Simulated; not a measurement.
# Ionisation of Ne: one atom, several choices of exchange strength α

How much does the choice of exchange strength α matter for taking an electron from Ne? Both Ne ([Ne]) and Ne⁺ ([He] 2s2 2p5) are run for each choice.

Method: scalar-relativistic Kohn-Sham, spin-polarised, spherical densities, finite nucleus; open shells are filled with parallel spins first. Code: a radial shooting solver on a logarithmic mesh, Libxc functionals.

## Step 1: What is computed

* element: neon (Z = 10)
* charge: 0
* electrons: 10
* configuration: [Ne]
* ion: Ne⁺, [He] 2s2 2p5
* choices: α = 0.563; α = 0.635; α = 0.666; α = 0.667; α = 0.734; α = 1.017; α = 1.031

Outer shells as boxes (Hund's rule):

Ne
```
[He] core
2s [↑↓]
2p [↑↓][↑↓][↑↓]
```

Ne⁺
```
[He] core
2s [↑↓]
2p [↑↓][↑↓][↑ ]
```

## Step 2: α = 0.563: Ne

Input:

```text
Z 10
configuration [Ne]
relativity scalar-relativistic
functional xalpha 0.563
spin polarised
nucleus finite rms 3.0055 fm
c 137.035999084
```

## Step 3: α = 0.563: Ne⁺

Settings, as their differences from step 2:

```diff
@@ -1,3 +1,3 @@
 Z 10
-configuration [Ne]
+configuration [He] 2s2 2p5
 relativity scalar-relativistic
```

## Step 4: α = 0.635: Ne

Input:

```text
Z 10
configuration [Ne]
relativity scalar-relativistic
functional xalpha 0.635
spin polarised
nucleus finite rms 3.0055 fm
c 137.035999084
```

## Step 5: α = 0.635: Ne⁺

Settings, as their differences from step 4:

```diff
@@ -1,3 +1,3 @@
 Z 10
-configuration [Ne]
+configuration [He] 2s2 2p5
 relativity scalar-relativistic
```

## Step 6: α = 0.666: Ne

Input:

```text
Z 10
configuration [Ne]
relativity scalar-relativistic
functional xalpha 0.666
spin polarised
nucleus finite rms 3.0055 fm
c 137.035999084
```

## Step 7: α = 0.666: Ne⁺

Settings, as their differences from step 6:

```diff
@@ -1,3 +1,3 @@
 Z 10
-configuration [Ne]
+configuration [He] 2s2 2p5
 relativity scalar-relativistic
```

## Step 8: α = 0.667: Ne

Input:

```text
Z 10
configuration [Ne]
relativity scalar-relativistic
functional xalpha 0.667
spin polarised
nucleus finite rms 3.0055 fm
c 137.035999084
```

## Step 9: α = 0.667: Ne⁺

Settings, as their differences from step 8:

```diff
@@ -1,3 +1,3 @@
 Z 10
-configuration [Ne]
+configuration [He] 2s2 2p5
 relativity scalar-relativistic
```

## Step 10: α = 0.734: Ne

Input:

```text
Z 10
configuration [Ne]
relativity scalar-relativistic
functional xalpha 0.734
spin polarised
nucleus finite rms 3.0055 fm
c 137.035999084
```

## Step 11: α = 0.734: Ne⁺

Settings, as their differences from step 10:

```diff
@@ -1,3 +1,3 @@
 Z 10
-configuration [Ne]
+configuration [He] 2s2 2p5
 relativity scalar-relativistic
```

## Step 12: α = 1.017: Ne

Input:

```text
Z 10
configuration [Ne]
relativity scalar-relativistic
functional xalpha 1.017
spin polarised
nucleus finite rms 3.0055 fm
c 137.035999084
```

## Step 13: α = 1.017: Ne⁺

Settings, as their differences from step 12:

```diff
@@ -1,3 +1,3 @@
 Z 10
-configuration [Ne]
+configuration [He] 2s2 2p5
 relativity scalar-relativistic
```

## Step 14: α = 1.031: Ne

Input:

```text
Z 10
configuration [Ne]
relativity scalar-relativistic
functional xalpha 1.031
spin polarised
nucleus finite rms 3.0055 fm
c 137.035999084
```

## Step 15: α = 1.031: Ne⁺

Settings, as their differences from step 14:

```diff
@@ -1,3 +1,3 @@
 Z 10
-configuration [Ne]
+configuration [He] 2s2 2p5
 relativity scalar-relativistic
```

Before running it: what results should come out? Wanted: for each run, exchange strength α; E(Ne); Δ-SCF; −ε(HOMO); <r> HOMO; error.

As calculated:

```csv
exchange strength α,E(Ne) (hartree),Δ-SCF (eV),−ε(HOMO) (eV),<r> HOMO (bohr),error (eV)
α = 0.563,-125.94293,18.489,10.255,1.018,-3.08
α = 0.635,-127.11622,19.870,11.485,0.9981,-1.69
α = 0.666,-127.62450,20.479,12.032,0.9899,-1.09
α = 0.667,-127.64092,20.499,12.049,0.9897,-1.07
α = 0.734,-128.74598,21.846,13.267,0.9726,+0.28
α = 1.017,-133.50956,27.971,18.923,0.9089,+6.41
α = 1.031,-133.74922,28.292,19.223,0.9061,+6.73
```

The NIST Atomic Spectra Database lists 21.565 eV (measured). Nearest is α = 0.734 (+0.28 eV off), farthest α = 1.031 (+6.73 eV). The ionisation energies span 9.80 eV, the total energies of Ne 212 eV: most of the change in the total cancels in the difference. α = 2/3 is LDA exchange; there is no correlation term. The tabulated value is met near α = 0.72. Open shells are spherical and high-spin; term and fine-structure splittings are not resolved.

**Sources of the measured values.**

NIST Atomic Spectra Database reports: ionisation energy of Ne 21.5645 eV.

Timing: 14 timed runs behind this took 0.08 to 0.09 s of wall time each (median 0.08 s), on one thread (processor not recorded).
